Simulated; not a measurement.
# AlGa: a trial structure relaxed

Aim: relax a trial structure of AlGa and see where it ends.

Method: DFT PBE, scalar-relativistic, plane waves, PAW.

## (1) The system as given

Symmetry: P6_3/mmc, No. 194, hexagonal system. Conventional cell: a = 4.879 Å, b = 4.879 Å, c = 3.767 Å, α = 90.00°, β = 90.00°, γ = 120.00°. Al (site symmetry -6m2) has 3 Ga at 2.82 Å as nearest neighbours. Ga (site symmetry -6m2) is surrounded by 2 Ga at 1.88 Å.

As a file:

```xyz
4
Lattice="4.8791 0.0000 0.0000 -2.4395 4.2254 0.0000 0.0000 0.0000 3.7665" Properties=species:S:1:pos:R:3 pbc="T T T"
Al    0.0000    2.8169    0.9416
Al    2.4395    1.4085    2.8249
Ga    0.0000    0.0000    0.9416
Ga    0.0000    0.0000    2.8249
```

Recipe of the guess: species swapped into a database cell of LiB (P6_3/mmc, No. 194), with Al on the Li sites and Ga on the B sites. The dimensions are guesses.

## (2) Probe: one point on a coarse mesh

Input file input.yaml:

```yaml
crystal:
  lattice:
    - [4.8790978, 0.0, 0.0]
    - [-2.4395489, 4.22542264, 0.0]
    - [0.0, 0.0, 3.7665285]
  atoms:
    - { symbol: Al, position: [0.33333333, 0.66666667, 0.25] }
    - { symbol: Al, position: [0.66666667, 0.33333333, 0.75] }
    - { symbol: Ga, position: [0.0, 0.0, 0.25] }
    - { symbol: Ga, position: [0.0, 0.0, 0.75] }
basis:
  ecutwfc: 420
kpoints:
  mp_grid: { grid: [6, 6, 4] }
hamiltonian:
  xc: pbe
scf:
  occupations: { method: gaussian, width: 0.1 }
  lower_state_search: "off"
output:
  forces: true
  stress: true
  eigenvalues: true
```

The run is started by

```console
dft run input.yaml --threads 1 --pin off --max-ram 2560MiB --backend cpu --events-out ev --progress --plain --runs-dir out
```

Output, cut to the lines that bear on the results:

```text
Warning: RAYON_NUM_THREADS=1 ignored (pool sized by the plan → 1); use --threads N
[...]
Pseudopotentials: kind: paw
Pseudopotential: Al, paw, valence charge 3, recommended cutoff 420 eV (normal), Al.paw
Pseudopotential: Ga, paw, valence charge 13, recommended cutoff 420 eV (normal), Ga.paw
Functional definition: PBE
[...]
Crystal: 4 atoms, lattice volume = 77.652 Å³
Basis set: ecut = 420 eV, 1507 PW (Γ), exchange–correlation on 72×72×54 points (8 copies of the dense FFT grid, shifted against one another)
Bands: 20, of which v1, the nominal top of the filled ones, is band 16 counted from 1 (15 counted from 0)
Symmetry: 24 space group operations
Space group: P63/mmc (ITA 194), of the structure as read, at distance tolerance 4.3e-5 Å
k-points: 21 of 144
[...]
SCF iter   1: F=—  HF=-8635.304052 eV  |F-HF|=—  |Δ(HF+E_count)|=         —  Δρ=3.03e-3  dr2=1.76e-2  ethr=1.77e-3  ⟨swp⟩=5.5  Hψ=2058  notcnv=0
[...]
SCF iter   6: F=-8635.298860 eV  HF=-8635.298860 eV  |F-HF|=1.59e-9  |Δ(HF+E_count)|=   1.68e-8  Δρ=3.61e-6  dr2=1.18e-8  ethr=3.13e-10  ⟨swp⟩=5.6  Hψ=1943  notcnv=0
[...]
SCF converged after 6 iterations
Free energy (F): -8635.298860 eV
[...]
E sigma→0 (E₀):  -8635.297796 eV
Entropy (-TS):   -0.002128 eV (-0.532 meV/atom)
Fermi energy:    7.789089 eV
[...]
--- Forces (eV/Å), atoms counted from 1 ---
  atom   1  Al    -0.00000000    -0.00000000     0.00000000
  atom   2  Al    -0.00000000     0.00000000     0.00000000
  atom   3  Ga     0.00000000     0.00000000     0.00000000
  atom   4  Ga     0.00000000     0.00000000     0.00000000
[...]
--- Stress (GPa, compression-positive) ---
       -2.145295       0.000000       0.000000
        0.000000      -2.145295       0.000000
        0.000000       0.000000      83.040580
  P = ⅓ Tr σ = 26.2500 GPa (262.500 kbar)
--- Band table (eV; the first three rows and the last of 21) ---
  k-point 0: bands = ["-10.4005", "-9.0360", "-9.0360", "-7.9384", "-7.9384", "-7.5581", "-7.5581", "-6.9891", "-6.9891", "-6.6157", "-3.3268", "4.3687", "4.8122", "4.8122", "5.6682", "6.6150", "7.2102", "7.2102", "9.4782", "11.9749"]
[...]
```

It took 2.1 s on 1 thread of Intel Xeon Platinum 8259CL at 2.50GHz (Skylake/Cascade Lake), shared host; peak memory 0.4 GiB.

The probe gives pressure 26.2 GPa, largest force 0.00 eV/Å, gap on this mesh none (metal). A guess like this is first relaxed loosely on the coarse mesh.

## (3) A loose first relaxation

Edit input.yaml of step 2 so:

```diff
@@ -23 +23,6 @@
   eigenvalues: true
+relax:
+  adjacent_minimum: "off"
+  f_tol: 0.04
+  max_steps: 70
+  cell: { stress_tol: 0.4 }
```

The run is started by

```console
dft run input.yaml --threads 1 --pin off --max-ram 2560MiB --backend cpu --events-out ev --progress --plain --runs-dir out
```

Output:

```text
Warning: RAYON_NUM_THREADS=1 ignored (pool sized by the plan → 1); use --threads N
Engine: dft, x86_64-unknown-linux-gnu
[... 4 set-up lines as earlier in the session ...]
  parameter kappa = 0.804
  parameter beta = 0.06672455060314922
  exchange = pbe_x(kappa = kappa, mu = beta*pi^2/3)
  correlation = pbe_c(beta = beta)
Crystal: 4 atoms, lattice volume = 77.652 Å³
Basis set: ecut = 420 eV, 1507 PW (Γ), exchange–correlation on 72×72×54 points (8 copies of the dense FFT grid, shifted against one another)
Bands: 20, of which v1, the nominal top of the filled ones, is band 16 counted from 1 (15 counted from 0)
[... 2 set-up lines as earlier in the session ...]
k-points: 21 of 144
Non-local potential: Al, projectors of the file, l = 0: 2, l = 1: 2, l = 2: 1
Non-local potential: Ga, projectors of the file, l = 0: 2, l = 1: 2, l = 2: 3, l = 3: 1
PAW form: soft (Blöchl's): semilocal exchange-correlation on the pseudo side does not see the compensation charge
PAW one-centre angular grid: Al, 110 points (default); XC on 64 Gauss nodes
PAW one-centre angular grid: Ga, 590 points (default); XC on 64 Gauss nodes
Initial density: superposition of atomic densities (neutral atoms: chi_scale 0, normalization atom), corrected by the library's trained network
Initial wavefunctions: pseudopotential atomic-orbital guess
Functional: x = pbe(κ = 0.804, μ = 0.2195149727645171), c = pbe(β = 0.06672455060314922)
SCF iter   1: F=—  HF=-8635.304052 eV  |F-HF|=—  |Δ(HF+E_count)|=         —  Δρ=3.03e-3  dr2=1.76e-2  ethr=1.77e-3  ⟨swp⟩=5.5  Hψ=2058  notcnv=0
preconditioner: auto → Resta (q_TF=auto, 2.354 Å⁻¹)  ε∞=3.9  [insulator: Δε(μ)=0.177 eV  Ē_g=14.000 eV  σ=0.100 eV  W_gap=0.67  n_scr=20 (ndim 8)  ℏωp=23.8 eV  f_vac=0.000  D(μ)=0.42/eV (n_scr^D=0)  ε∞_Penn≈3.9]
SCF iter   2: F=—  HF=-8635.299700 eV  |F-HF|=—  |Δ(HF+E_count)|=   4.35e-3  Δρ=1.47e-3  dr2=2.58e-3  ethr=5.51e-5  ⟨swp⟩=2.3  Hψ=914  notcnv=0
SCF iter   3: F=—  HF=-8635.298961 eV  |F-HF|=—  |Δ(HF+E_count)|=   7.39e-4  Δρ=6.20e-4  dr2=3.60e-4  ethr=8.06e-6  ⟨swp⟩=2.0  Hψ=740  notcnv=0
SCF iter   4: F=—  HF=-8635.298829 eV  |F-HF|=—  |Δ(HF+E_count)|=   1.32e-4  Δρ=1.61e-4  dr2=1.43e-5  ethr=1.12e-6  ⟨swp⟩=2.0  Hψ=758  notcnv=0
SCF iter   5: F=—  HF=-8635.298860 eV  |F-HF|=—  |Δ(HF+E_count)|=   3.11e-5  Δρ=2.31e-5  dr2=3.49e-7  ethr=4.48e-8  ⟨swp⟩=2.0  Hψ=544  notcnv=0
SCF iter   6: F=-8635.298860 eV  HF=-8635.298860 eV  |F-HF|=1.58e-9  |Δ(HF+E_count)|=   1.69e-8  Δρ=3.60e-6  dr2=1.18e-8  ethr=3.13e-10  ⟨swp⟩=5.6  Hψ=1943  notcnv=0
SCF 1 converged in 6 iterations: F = -8635.298860 eV  dr2 = 1.18e-8
relax step   1: F+E_penalty+E_count = -8635.29885981 eV  Δ(F+E_penalty+E_count) = +0.000e0 eV  max|allowed force component| = 2.891e-18 eV/Å  Δτ_max = 0.0000 Å  P = +26.250 GPa  Ω = 77.652 Å³  (6 SCF iters, dr2 threshold 1.00e-7 eV, accepted)
Crystal: 4 atoms, lattice volume = 81.138 Å³
Basis set: ecut = 420 eV, 1627 PW (Γ), exchange–correlation on 72×72×54 points (8 copies of the dense FFT grid, shifted against one another)
Initial density: handed on by an earlier stage of this run
Initial wavefunctions: those handed on with the density
iter 1 solved again at ethr=6.53e-5 eV; its pass at ethr=3.10e-3 eV (dr2=2.09e-2 eV) is discarded
SCF iter   1: F=—  HF=-8636.877746 eV  |F-HF|=—  |Δ(HF+E_count)|=         —  Δρ=5.46e-3  dr2=2.13e-2  ethr=6.53e-5  ⟨swp⟩=1.4  Hψ=2711  notcnv=0
preconditioner: auto → Resta (q_TF=auto, 2.336 Å⁻¹)  ε∞=3.9  [insulator: Δε(μ)=0.206 eV  Ē_g=13.615 eV  σ=0.100 eV  W_gap=0.74  n_scr=20 (ndim 8)  ℏωp=23.3 eV  f_vac=0.000  D(μ)=1.05/eV (n_scr^D=6)  ε∞_Penn≈3.9]
SCF iter   2: F=—  HF=-8636.871374 eV  |F-HF|=—  |Δ(HF+E_count)|=   6.37e-3  Δρ=2.90e-3  dr2=5.17e-3  ethr=6.53e-5  ⟨swp⟩=1.8  Hψ=510  notcnv=0
SCF iter   3: F=—  HF=-8636.869783 eV  |F-HF|=—  |Δ(HF+E_count)|=   1.59e-3  Δρ=7.27e-4  dr2=2.29e-4  ethr=1.62e-5  ⟨swp⟩=2.0  Hψ=751  notcnv=0
SCF iter   4: F=—  HF=-8636.869530 eV  |F-HF|=—  |Δ(HF+E_count)|=   2.53e-4  Δρ=1.91e-4  dr2=2.91e-5  ethr=7.17e-7  ⟨swp⟩=2.0  Hψ=756  notcnv=0
SCF iter   5: F=—  HF=-8636.869551 eV  |F-HF|=—  |Δ(HF+E_count)|=   2.11e-5  Δρ=2.92e-5  dr2=9.35e-7  ethr=9.09e-8  ⟨swp⟩=2.4  Hψ=762  notcnv=0
SCF iter   6: F=-8636.869550 eV  HF=-8636.869550 eV  |F-HF|=5.20e-9  |Δ(HF+E_count)|=   6.70e-7  Δρ=6.15e-6  dr2=2.63e-8  ethr=1.25e-9  ⟨swp⟩=6.5  Hψ=2120  notcnv=0
SCF 2 converged in 6 iterations: F = -8636.869550 eV  dr2 = 2.63e-8
relax step   2: F+E_penalty+E_count = -8636.86955027 eV  Δ(F+E_penalty+E_count) = -1.571e0 eV  max|allowed force component| = 3.412e-17 eV/Å  Δτ_max = 0.0000 Å  P = +16.289 GPa  Ω = 81.138 Å³  energy of the carried Pulay correction = -1.571e-3 eV  (6 SCF iters, dr2 threshold 4.00e-7 eV, accepted)
Crystal: 4 atoms, lattice volume = 84.532 Å³
Basis set: ecut = 420 eV, 1651 PW (Γ), exchange–correlation on 72×72×54 points (8 copies of the dense FFT grid, shifted against one another)
iter 1 solved again at ethr=6.61e-5 eV; its pass at ethr=3.10e-3 eV (dr2=2.12e-2 eV) is discarded
SCF iter   1: F=—  HF=-8637.850585 eV  |F-HF|=—  |Δ(HF+E_count)|=         —  Δρ=5.28e-3  dr2=2.11e-2  ethr=6.61e-5  ⟨swp⟩=1.0  Hψ=2853  notcnv=0
preconditioner: auto → Resta (q_TF=auto, 2.320 Å⁻¹)  ε∞=3.9  [insulator: Δε(μ)=0.109 eV  Ē_g=13.386 eV  σ=0.100 eV  W_gap=0.54  n_scr=20 (ndim 8)  ℏωp=22.8 eV  f_vac=0.000  D(μ)=2.96/eV (n_scr^D=20)  ε∞_Penn≈3.9]
SCF iter   2: F=—  HF=-8637.845380 eV  |F-HF|=—  |Δ(HF+E_count)|=   5.20e-3  Δρ=2.77e-3  dr2=5.53e-3  ethr=6.60e-5  ⟨swp⟩=1.2  Hψ=425  notcnv=0
SCF iter   3: F=—  HF=-8637.843966 eV  |F-HF|=—  |Δ(HF+E_count)|=   1.41e-3  Δρ=7.40e-4  dr2=2.28e-4  ethr=1.73e-5  ⟨swp⟩=2.0  Hψ=736  notcnv=0
SCF iter   4: F=—  HF=-8637.843759 eV  |F-HF|=—  |Δ(HF+E_count)|=   2.07e-4  Δρ=2.21e-4  dr2=5.98e-5  ethr=7.12e-7  ⟨swp⟩=2.0  Hψ=757  notcnv=0
SCF iter   5: F=—  HF=-8637.843772 eV  |F-HF|=—  |Δ(HF+E_count)|=   1.28e-5  Δρ=6.32e-5  dr2=3.35e-6  ethr=1.87e-7  ⟨swp⟩=2.0  Hψ=515  notcnv=0
SCF iter   6: F=-8637.843770 eV  HF=-8637.843770 eV  |F-HF|=2.97e-7  |Δ(HF+E_count)|=   1.79e-6  Δρ=1.38e-5  dr2=2.15e-7  ethr=1.25e-9  ⟨swp⟩=7.1  Hψ=2357  notcnv=0
SCF 3 converged in 6 iterations: F = -8637.843770 eV  dr2 = 2.15e-7
relax step   3: F+E_penalty+E_count = -8637.84376966 eV  Δ(F+E_penalty+E_count) = -9.742e-1 eV  max|allowed force component| = 6.708e-17 eV/Å  Δτ_max = 0.0000 Å  P = +9.538 GPa  Ω = 84.532 Å³  energy of the carried Pulay correction = -3.055e-3 eV  (6 SCF iters, dr2 threshold 4.00e-7 eV, accepted)
[... from here on, the SCF cycles and remarks between the steps are left out ...]
relax step   4: F+E_penalty+E_count = -8638.61112129 eV  Δ(F+E_penalty+E_count) = -7.674e-1 eV  max|allowed force component| = 9.368e-17 eV/Å  Δτ_max = 0.0000 Å  P = +5.526 GPa  Ω = 86.597 Å³  energy of the carried Pulay correction = -4.031e-3 eV  (7 SCF iters, dr2 threshold 4.00e-7 eV, accepted)
relax step   5: F+E_penalty+E_count = -8639.24501228 eV  Δ(F+E_penalty+E_count) = -6.339e-1 eV  max|allowed force component| = 3.094e-17 eV/Å  Δτ_max = 0.0000 Å  P = +3.896 GPa  Ω = 84.015 Å³  energy of the carried Pulay correction = -3.350e-3 eV  (6 SCF iters, dr2 threshold 4.00e-7 eV, accepted)
relax step   6: F+E_penalty+E_count = -8639.46454849 eV  Δ(F+E_penalty+E_count) = -2.195e-1 eV  max|allowed force component| = 2.301e-16 eV/Å  Δτ_max = 0.0000 Å  P = +2.951 GPa  Ω = 82.960 Å³  energy of the carried Pulay correction = -3.205e-3 eV  (7 SCF iters, dr2 threshold 4.00e-7 eV, accepted)
relax step   7: F+E_penalty+E_count = -8639.50129443 eV  Δ(F+E_penalty+E_count) = -3.675e-2 eV  max|allowed force component| = 7.517e-17 eV/Å  Δτ_max = 0.0000 Å  P = +1.110 GPa  Ω = 84.949 Å³  energy of the carried Pulay correction = -4.038e-3 eV  (6 SCF iters, dr2 threshold 4.00e-7 eV, accepted)
relax step   8: F+E_penalty+E_count = -8639.50692369 eV  Δ(F+E_penalty+E_count) = -5.629e-3 eV  max|allowed force component| = 2.429e-17 eV/Å  Δτ_max = 0.0000 Å  P = +0.027 GPa  Ω = 86.339 Å³  energy of the carried Pulay correction = -4.589e-3 eV  (5 SCF iters, dr2 threshold 4.00e-7 eV, accepted)
relax step   9: F+E_penalty+E_count = -8639.61598316 eV  Δ(F+E_penalty+E_count) = -1.091e-1 eV  max|allowed force component| = 1.388e-17 eV/Å  Δτ_max = 0.0000 Å  P = +1.501 GPa  Ω = 86.339 Å³  stress off target by 4.38e0 GPa  SCF on the basis re-selected at this cell (its energy is not comparable with the rows above)  (7 SCF iters)
relax step  10: F+E_penalty+E_count = -8639.67364251 eV  Δ(F+E_penalty+E_count) = -5.766e-2 eV  max|allowed force component| = 1.446e-16 eV/Å  Δτ_max = 0.0000 Å  P = +0.174 GPa  Ω = 88.593 Å³  energy of the carried Pulay correction = -6.232e-4 eV  (5 SCF iters, dr2 threshold 4.00e-7 eV, accepted)
relax step  11: F+E_penalty+E_count = -8639.73814627 eV  Δ(F+E_penalty+E_count) = -6.450e-2 eV  max|allowed force component| = 2.544e-17 eV/Å  Δτ_max = 0.0000 Å  P = +0.143 GPa  Ω = 89.130 Å³  energy of the carried Pulay correction = -7.825e-4 eV  (6 SCF iters, dr2 threshold 4.00e-7 eV, accepted)
relax step  12: F+E_penalty+E_count = -8639.74417276 eV  Δ(F+E_penalty+E_count) = -6.026e-3 eV  max|allowed force component| = 1.480e-16 eV/Å  Δτ_max = 0.0000 Å  P = +0.503 GPa  Ω = 89.502 Å³  energy of the carried Pulay correction = -8.940e-4 eV  (6 SCF iters, dr2 threshold 4.00e-7 eV, accepted)
relax step  13: F+E_penalty+E_count = -8639.75276157 eV  Δ(F+E_penalty+E_count) = -8.589e-3 eV  max|allowed force component| = 8.327e-17 eV/Å  Δτ_max = 0.0000 Å  P = +0.087 GPa  Ω = 89.787 Å³  energy of the carried Pulay correction = -9.941e-4 eV  (6 SCF iters, dr2 threshold 4.00e-7 eV, accepted)
Basis set: ecut = 420 eV, 1787 PW (Γ), exchange–correlation on 60×60×72 points (8 copies of the dense FFT grid, shifted against one another)
iter 1 solved again at ethr=2.58e-7 eV; its pass at ethr=3.10e-3 eV (dr2=8.24e-5 eV) is discarded
SCF iter   1: F=—  HF=-8639.750859 eV  |F-HF|=—  |Δ(HF+E_count)|=         —  Δρ=9.42e-4  dr2=1.86e-5  ethr=2.58e-7  ⟨swp⟩=2.5  Hψ=2993  notcnv=0
preconditioner: auto → Kerker (q_TF=auto, 2.297 Å⁻¹)  [metal: Δε(μ)=0.041 eV  Ē_g=12.782 eV  σ=0.100 eV  W_gap=0.23  n_scr=20 (ndim 8)  ℏωp=22.2 eV  f_vac=0.000  D(μ)=1.89/eV (n_scr^D=8)]
SCF iter   2: F=—  HF=-8639.753731 eV  |F-HF|=—  |Δ(HF+E_count)|=   2.87e-3  Δρ=4.77e-4  dr2=4.79e-6  ethr=5.81e-8  ⟨swp⟩=2.0  Hψ=496  notcnv=0
SCF iter   3: F=—  HF=-8639.754701 eV  |F-HF|=—  |Δ(HF+E_count)|=   9.70e-4  Δρ=2.38e-5  dr2=1.12e-7  ethr=1.50e-8  ⟨swp⟩=3.0  Hψ=780  notcnv=0
SCF iter   4: F=—  HF=-8639.754696 eV  |F-HF|=—  |Δ(HF+E_count)|=   4.99e-6  Δρ=3.29e-6  dr2=7.91e-9  ethr=3.50e-10  ⟨swp⟩=2.0  Hψ=747  notcnv=0
SCF iter   5: F=-8639.754696 eV  HF=-8639.754696 eV  |F-HF|=1.89e-10  |Δ(HF+E_count)|=   1.08e-8  Δρ=1.19e-6  dr2=2.04e-9  ethr=8.00e-12  ⟨swp⟩=4.0  Hψ=1322  notcnv=0
SCF 14 converged in 5 iterations: F = -8639.754696 eV  dr2 = 2.04e-9
relax step  14: F+E_penalty+E_count = -8639.75469580 eV  Δ(F+E_penalty+E_count) = -1.934e-3 eV  max|allowed force component| = 9.252e-17 eV/Å  Δτ_max = 0.0000 Å  P = +0.096 GPa  Ω = 89.787 Å³  stress off target by 1.33e-1 GPa  SCF on the basis re-selected at this cell (its energy is not comparable with the rows above)  (5 SCF iters)
basis re-selected at this cell: Δ(F+E_penalty+E_count) = -1.934e-3 eV, ΔP = +0.009 GPa vs the last step (what re-selecting the basis moved, of the pressure what is left beyond the Pulay correction that the steps carried, after the strain that the cell walked since its last selection, with what the two solves' SCF thresholds leave and, on support functions, any second-order correction that the steps lacked; it is no measure of the basis error at this ecutwfc). The dense FFT grid was sized anew with the basis: this SCF ran on 30×30×36 points, the steps before it on 32×32×36, so part of this shift can come from that change (see relax.cell in the input reference). This SCF's stress stands 1.33e-1 GPa from its target on what of the cell is left free (relax.cell.stress_tol is 4.00e-1 GPa) and its largest allowed force component is 9.25e-17 eV/Å (relax.f_tol is 4.00e-2 eV/Å): within both
SCF converged after 5 iterations
Free energy (F): -8639.754696 eV
Harris-Foulkes:  -8639.754696 eV  (|F-HF|=1.89e-10)
Internal energy: -8639.745222 eV  (E = F + TS)
E sigma→0 (E₀):  -8639.749959 eV
Entropy (-TS):   -0.009474 eV (-2.368 meV/atom)
Fermi energy:    6.117252 eV
--- Per-component energies (eV) ---
  E_band       = -145.694308
  E_kinetic    = 270.108963
  E_local      = -4704.890165  (includes V_loc(G=0)·N_el)
  E_nonlocal   = 865.278244
  E_hartree    = 2205.722914
  E_xc         = -215.436939
  E_vxc        = -170.561590  (∫ρ·V_xc dr)
  E_paw        = -4904.782597  (= ΣΔE_a)
  E_vpaw       = -817.077364  (= ΣTr[D̂ρ^β])
  E_aug_tail   = -0.000224  (compensation charges beyond the density's cutoff)
  E_ewald      = -2155.745417
  E_smearing   = -0.009474  (= −TS)
  E_closure    = -0.000000  (closes the sum)
  Σ components = -8639.754696   (vs F -8639.754696, Δ=0.00e0)
--- Forces (eV/Å), atoms counted from 1 ---
  atom   1  Al    -0.00000000     0.00000000     0.00000000
  atom   2  Al     0.00000000    -0.00000000     0.00000000
  atom   3  Ga     0.00000000    -0.00000000     0.00000000
  atom   4  Ga     0.00000000     0.00000000     0.00000000
  max |Σ_I F_I| component: 3.70e-17 eV/Å
--- Stress (GPa, compression-positive) ---
        0.076782      -0.000000       0.000000
       -0.000000       0.076782       0.000000
        0.000000       0.000000       0.133065
  P = ⅓ Tr σ = 0.0955 GPa (0.955 kbar)
--- Band table (eV; the first three rows and the last of 21) ---
  k-point 0: bands = ["-8.9012", "-8.6747", "-8.6747", "-8.5651", "-8.5651", "-8.5244", "-8.5244", "-8.4341", "-8.4341", "-8.3900", "-3.6494", "1.0173", "2.5929", "5.4744", "5.4744", "6.1244", "7.2607", "7.2607", "8.7951", "10.1043"]
  k-point 1: bands = ["-8.8239", "-8.6407", "-8.6407", "-8.5590", "-8.5590", "-8.5304", "-8.5304", "-8.4705", "-8.4705", "-8.4624", "-3.3214", "-0.6818", "4.8718", "5.7802", "5.7802", "6.3930", "7.2178", "7.2178", "8.3325", "9.4142"]
  k-point 2: bands = ["-8.6406", "-8.6406", "-8.5573", "-8.5573", "-8.5573", "-8.5573", "-8.5442", "-8.5442", "-8.5442", "-8.5442", "-2.3286", "-2.3286", "6.5766", "6.5766", "6.5766", "6.5766", "7.1242", "7.1242", "8.1974", "8.1974"]
  k-point 20: bands = ["-8.6314", "-8.6314", "-8.5636", "-8.5636", "-8.5615", "-8.5615", "-8.5415", "-8.5415", "-8.5360", "-8.5360", "-0.4532", "-0.4532", "1.3968", "1.3968", "3.1248", "3.1248", "9.9075", "9.9075", "10.3895", "10.3895"]
--- Relaxed structure (12 steps of the walk, 12 accepted, 2 SCFs on fresh bases) ---
  F+E_penalty+E_count = -8639.75469580 eV   max|allowed force component| = 9.252e-17 eV/Å   (the final SCF, on the basis selected at the relaxed cell)
  cell:  # Å, volume = 89.7869 Å³
    - [4.442540246404719, 0.0, 0.0]
    - [-2.2212701232023595, 3.8473527107212666, 0.0]
    - [0.0, 0.0, 5.253146165720068]
  atoms:
    - { symbol: Al, position: [0.33333333333333326, 0.6666666666666665, 0.24999999999999997] }
    - { symbol: Al, position: [0.6666666666666666, 0.33333333333333326, 0.75] }
    - { symbol: Ga, position: [-4.689178450659845e-34, -8.2589251585949e-34, 0.24999999999999997] }
    - { symbol: Ga, position: [3.923358034035288e-34, 7.3995601377810595e-34, 0.75] }
```

Wall time 40 s (1 thread of Intel Xeon Platinum 8259CL at 2.50GHz (Skylake/Cascade Lake), shared host); peak memory 0.42 GiB.

Relaxation path:

| step | E - E(step 1) (eV/cell) | largest force component (eV/Å) | pressure (GPa) | volume (Å³) |
| --- | --- | --- | --- | --- |
| 1 | 0.0000 | 0.0000 | 26.25 | 77.65 |
| 2 | -1.5707 | 0.0000 | 16.29 | 81.14 |
| 3 | -2.5449 | 0.0000 | 9.54 | 84.53 |
| 4 | -3.3123 | 0.0000 | 5.53 | 86.60 |
| 5 | -3.9462 | 0.0000 | 3.90 | 84.01 |
| 6 | -4.1657 | 0.0000 | 2.95 | 82.96 |
| 7 | -4.2024 | 0.0000 | 1.11 | 84.95 |
| 8 | -4.2081 | 0.0000 | 0.03 | 86.34 |
| 9 | -4.3171 | 0.0000 | 1.50 | 86.34 |
| 10 | -4.3748 | 0.0000 | 0.17 | 88.59 |
| 11 | -4.4393 | 0.0000 | 0.14 | 89.13 |
| 12 | -4.4453 | 0.0000 | 0.50 | 89.50 |
| 13 | -4.4539 | 0.0000 | 0.09 | 89.79 |
| 14 | -4.4558 | 0.0000 | 0.10 | 89.79 |

Step 1 is the start. Steps 9, 14 each repeat the geometry before them on a plane-wave basis chosen anew, so the energy can jump there without any move.

|  | before | after | change |
| --- | --- | --- | --- |
| a (Å) | 4.879 | 4.443 | -8.9 % |
| b (Å) | 4.879 | 4.443 | -8.9 % |
| c (Å) | 3.767 | 5.253 | +39.5 % |
| volume (Å³/atom) | 19.41 | 22.45 | +15.6 % |
| shortest distance (Å) | 1.883 | 2.565 | +36.2 % |
| space group (0.01 Å) | P6_3/mmc | P6_3/mmc | same |

Forces and stress were held to the start's 24 operations: a distortion of lower symmetry was not tested.

(Part 1 of 2 ends here.)
